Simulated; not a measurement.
**C2H6AlFO: inputs that go wrong**

Aim: try 3 inputs for C2H6AlFO as typed, read how each ends, and find what has to change.

Method: the settings change from run to run; program: unnamed code, Gaussian basis.

### 1 The molecule

An earlier PBE0-D4 in a triple-zeta def2 set relaxation fixed the geometry.

11 atoms, charge 0, spin multiplicity 1.

Atoms are counted from 1 here; the program's logs count them from 0.

Bond lengths: C1–C2 1.496 Å, C1–H6 1.091 Å, C1–H7 1.092 Å, C1–H8 1.098 Å, C2–O3 1.489 Å, C2–F4 1.367 Å, C2–Al5 1.972 Å, O3–Al5 1.975 Å, O3–H9 0.965 Å, Al5–H10 1.580 Å, Al5–H11 1.588 Å. Angles: C2–C1–H6 109.3°, C2–C1–H7 110.9°, C2–C1–H8 111.0°, H6–C1–H7 108.0°, H6–C1–H8 107.9°, H7–C1–H8 109.7°, C1–C2–O3 110.2°, C1–C2–F4 109.0°, C1–C2–Al5 125.4°, O3–C2–F4 106.1°, O3–C2–Al5 67.9°, F4–C2–Al5 124.3°, C2–O3–Al5 67.7°, C2–O3–H9 113.9°, Al5–O3–H9 138.0°, C2–Al5–O3 44.3°, C2–Al5–H10 121.3°, C2–Al5–H11 114.6° and more.

### 2 Attempt 1

The input, in.yaml:

```yaml
crystal:
  periodic: [false, false, false]
  atoms:
    - {symbol: C, position_ang: [-2.622633, -1.019553, 2.182948]}
    - {symbol: C, position_ang: [-0.442474, 1.142241, 0.354815]}
    - {symbol: O, position_ang: [2.931869, 0.891090, 0.848808]}
    - {symbol: F, position_ang: [-1.562021, 3.801475, 1.125425]}
    - {symbol: Al, position_ang: [1.552078, 0.374290, -3.435138]}
    - {symbol: H, position_ang: [-4.782479, -1.114548, 1.235392]}
    - {symbol: H, position_ang: [-1.315226, -3.498975, 0.985955]}
    - {symbol: H, position_ang: [-1.915739, -0.881927, 4.235360]}
    - {symbol: H, position_ang: [2.944775, -0.512363, 2.543733]}
    - {symbol: H, position_ang: [3.151403, 3.046772, -4.969185]}
    - {symbol: H, position_ang: [2.057156, -2.765386, -4.332663]}
basis:
  gaussian: {orbitals: "6-31G*"}
hamiltonian: {xc: {name: B2PLYP}}
scf: {lower_state_search: full}
```

On the command line:

```console
$ dft run in.yaml --threads 4 --pin off --events-out ev --progress --plain --max-ram 10444MiB
```

Standard output (excerpt; [...] marks lines left out):

```text
Functional definition: B2PLYP
  name "B2PLYP"
  cite "Grimme, J. Chem. Phys. 124, 034108 (2006) doi:10.1063/1.2148954"
  cite "Becke, Phys. Rev. A 38, 3098 (1988) doi:10.1103/PhysRevA.38.3098"
  cite "Lee, Yang & Parr, Phys. Rev. B 37, 785 (1988) doi:10.1103/PhysRevB.37.785"
[...]
905 factors; integrals over basis functions are off by at most 4.7e-4 eV
[...]
mean field -13466.08682209 eV, -494.8695630703 hartree, gradient 2.4e-6 eV, S^2 0.000000; 14 other end points of the search recorded, 0 dependent functions left out; unrestricted orbitals would lower it
9 core orbitals not correlated: weight in the atoms' cores, before any rotation towards them, 1.000 or more for the frozen orbitals, at most 0.000 for the correlated occupied ones
reference -13466.08712573 eV, -494.8695742289 hartree; 15, 15 occupied and 67, 67 virtual orbitals, 905 factors
second order -43.78034163 eV of doubles, -0.00000000 eV of singles
Total energy: -13477.90781797 eV, -495.3039766564 hartree
```

Wall time 16 s (4 threads of Arm Neoverse V1, shared host).

Diagnosis: The run converged, but a converged run isn't a right one. The geometry is stretched to more than twice its size. The shortest distance is 2.18 Å (C1–H8), against 0.96 Å in the relaxed molecule. Its coordinates are also moved off the relaxed structure (shortest distance 2.18 Å, against 0.96 Å), and have to be restored too. Its energy is no property of the relaxed molecule. Cure: use the relaxed coordinates.

### 3 Attempt 2

The input, in.yaml:

```yaml
crystal:
  periodic: [false, false, false]
  atoms:
    - {symbol: C, position_ang: [-1.903401, -1.054742, 1.565931]}
    - {symbol: C, position_ang: [-0.526785, 0.968357, 0.151553]}
    - {symbol: O, position_ang: [2.231727, 0.822580, 0.684955]}
    - {symbol: F, position_ang: [-1.304621, 3.275153, 1.016456]}
    - {symbol: Al, position_ang: [1.473323, 0.454871, -2.949889]}
    - {symbol: H, position_ang: [-3.922900, -0.896252, 1.185430]}
    - {symbol: H, position_ang: [-1.285274, -2.927180, 0.960047]}
    - {symbol: H, position_ang: [-1.620536, -0.854556, 3.612550]}
    - {symbol: H, position_ang: [2.656616, -0.251546, 2.095782]}
    - {symbol: H, position_ang: [2.575184, 2.765280, -4.486405]}
    - {symbol: H, position_ang: [1.750256, -2.409491, -3.797481]}
basis:
  gaussian: {orbitals: cc-pVTZ}
magnetization: {spin_polarized: true, initial_magnetization: 0}
hamiltonian: {xc: {name: B97M-V}}
output: {forces: true}
```

The command is unchanged.

Standard output:

```text
Functional definition: B97M-V
  name "B97M-V"
  cite "Mardirossian & Head-Gordon, J. Chem. Phys. 142, 074111 (2015) doi:10.1063/1.4907719"
  cite "Becke, J. Chem. Phys. 107, 8554 (1997) doi:10.1063/1.475007"
  cite "Vydrov & Van Voorhis, J. Chem. Phys. 133, 244103 (2010) doi:10.1063/1.3521275"
  # Of w^i u^j: cxij and so on, Table III.
  parameter cx00 = 1.000
  parameter cx01 = 1.308
  parameter cx02 = 1.901
  parameter cx10 = 0.416
  parameter cx11 = 3.070
  parameter css00 = 1.000
  parameter css02 = -1.855
  parameter css10 = -5.668
  parameter css32 = -20.497
  parameter css42 = -20.364
  parameter cos00 = 1.000
  parameter cos01 = 1.573
  parameter cos03 = -6.298
  parameter cos10 = 2.535
  parameter cos32 = -6.427
  parameter b = 6.0
  parameter c = 0.01
  gx(w, u) = cx00 + cx01*u + cx02*u^2 + (cx10 + cx11*u)*w
  gss(w, u) = css00 + css02*u^2 + css10*w + (css32*w^3 + css42*w^4)*u^2
  gos(w, u) = cos00 + cos01*u + cos03*u^3 + cos10*w + cos32*w^3*u^2
  exchange = spin_sum(e_x_unif_s*gx(b97_w, b97_u_x))
  correlation = spin_sum(e_c_pw_mod_same_spin*gss(b97_w, b97_u_same))
      + integral(e_c_pw_mod_opposite_spin*gos(b97_w_opposite, b97_u_opposite)) + vv10(b, c)
1274 factors; their error is unknown
mean field evaluation 1: about -13466.4632 eV, gradient 6.9e1 eV
mean field evaluation 2: about -12802.1734 eV, gradient 2.1e2 eV
mean field evaluation 4: about -13073.6029 eV, gradient 1.3e2 eV
mean field evaluation 8: about -13496.2511 eV, gradient 1.1e0 eV
mean field evaluation 16: about -13496.8094 eV, gradient 4.4e0 eV
mean field evaluation 32: about -13498.4282 eV, gradient 2.2e-5 eV
mean field evaluation 64: about -13498.1856 eV, gradient 9.0e-5 eV
Error: SIGTERM received: run cancelled behind 64 evaluations of the mean field
```

Run time: 91 s. Hardware: 4 threads of Arm Neoverse V1, shared host.

What is wrong: Time ran out. The coordinates are in bohr but typed as ångström. The shortest distance is 1.82 Å (O3–H9), against 0.96 Å in the relaxed molecule. Cure: take the coordinates from the file in ångström.

### 4 Attempt 3

The input, in.yaml:

```yaml
crystal:
  periodic: [false, false, false]
  atoms:
    - {symbol: C, position_ang: [-2.215919, -1.227919, 1.823040]}
    - {symbol: C, position_ang: [-0.613278, 1.127351, 0.176436]}
    - {symbol: O, position_ang: [2.598153, 0.957639, 0.797417]}
    - {symbol: F, position_ang: [-1.518826, 3.812899, 1.183347]}
    - {symbol: Al, position_ang: [1.715227, 0.529556, -3.434230]}
    - {symbol: H, position_ang: [-4.566998, -1.043407, 1.380065]}
    - {symbol: H, position_ang: [-1.496303, -3.407792, 1.117677]}
    - {symbol: H, position_ang: [-1.886611, -0.994865, 4.205693]}
    - {symbol: H, position_ang: [3.092804, -0.292847, 2.439887]}
    - {symbol: H, position_ang: [2.998002, 3.219309, -5.223026]}
    - {symbol: H, position_ang: [2.037630, -2.805103, -4.420987]}
basis:
  gaussian: {orbitals: def2-mTZVP}
total_charge: -1
magnetization: {spin_polarized: true, initial_magnetization: 1}
hamiltonian: {xc: {name: SVWN5}}
accuracy: high
output: {forces: true}
```

Same command.

Standard output (excerpt; [...] marks lines left out):

```text
Functional definition: SVWN5
  name "SVWN5"
  cite "Dirac, Proc. Camb. Phil. Soc. 26, 376 (1930) doi:10.1017/S0305004100016108"
  cite "Slater, Phys. Rev. 81, 385 (1951) doi:10.1103/PhysRev.81.385"
  cite "Vosko, Wilk & Nusair, Can. J. Phys. 58, 1200 (1980) doi:10.1139/p80-159"
[...]
2320 factors; integrals over basis functions are off by at most 1.4e-7 eV
[...]
mean field -13418.93431010 eV, -493.1367402160 hartree, gradient 2.5e-8 eV, S^2 4.140023; 12 other end points of the search recorded, 0 dependent functions left out
[...]
reference -13418.93431672 eV, -493.1367404589 hartree; 25, 24 occupied and 96, 97 virtual orbitals, 2320 factors
Total energy: -13418.93431672 eV, -493.1367404589 hartree
Atom 0 at    -2.215919    -1.227919     1.823040 Å, force    -0.450274    -0.558193     0.343207 eV/Å
Atom 1 at    -0.613278     1.127351     0.176436 Å, force     0.048339     0.268369     0.608773 eV/Å
Atom 2 at     2.598153     0.957639     0.797417 Å, force    -0.053046    -0.968562     1.061417 eV/Å
Atom 3 at    -1.518826     3.812899     1.183347 Å, force     0.232403    -0.701147    -0.321015 eV/Å
Atom 4 at     1.715227     0.529556    -3.434230 Å, force     0.217511    -0.026272    -0.083614 eV/Å
Atom 5 at    -4.566998    -1.043407     1.380065 Å, force     1.284128    -0.108932     0.234497 eV/Å
Atom 6 at    -1.496303    -3.407792     1.117677 Å, force    -0.385818     1.175745     0.374655 eV/Å
Atom 7 at    -1.886611    -0.994865     4.205693 Å, force    -0.170659    -0.134384    -1.237574 eV/Å
Atom 8 at     3.092804    -0.292847     2.439887 Å, force    -0.463949     0.997122    -1.394760 eV/Å
Atom 9 at     2.998002     3.219309    -5.223026 Å, force    -0.197939    -0.410749     0.275760 eV/Å
Atom 10 at     2.037630    -2.805103    -4.420987 Å, force    -0.060698     0.467001     0.138652 eV/Å
Dipole moment:     0.974276    -0.422182    -1.107247 e Å
```

It took 15 s on 4 threads of Arm Neoverse V1, shared host; peak memory 0.43 GiB.

**Diagnosis.** It ended without an error, which proves nothing about the input. The geometry is stretched to more than twice its size. The shortest distance is 2.12 Å (O3–H9), against 0.96 Å in the relaxed molecule. It also asks for charge -1 and multiplicity 2, another species or state than the molecule above. Its energy is no property of the relaxed molecule. Cure: use the relaxed coordinates, and set charge and spin to those of the species named.

### 5 How the tries ended

| attempt | level | ended | cause | time |
| --- | --- | --- | --- | --- |
| 1 | B2PLYP/6-31G* | converged | the geometry is stretched to more than twice its size | 16 s |
| 2 | B97M-V/cc-pVTZ | timeout | the coordinates are in bohr but typed as ångström | 91 s |
| 3 | SVWN5/def2-mTZVP | converged | the geometry is stretched to more than twice its size | 15 s |

**Reading.** 2 converged, 1 timeout. The dangerous case is the input that converges on a wrong geometry, charge, spin, basis or grid: often only a look at the input shows it.
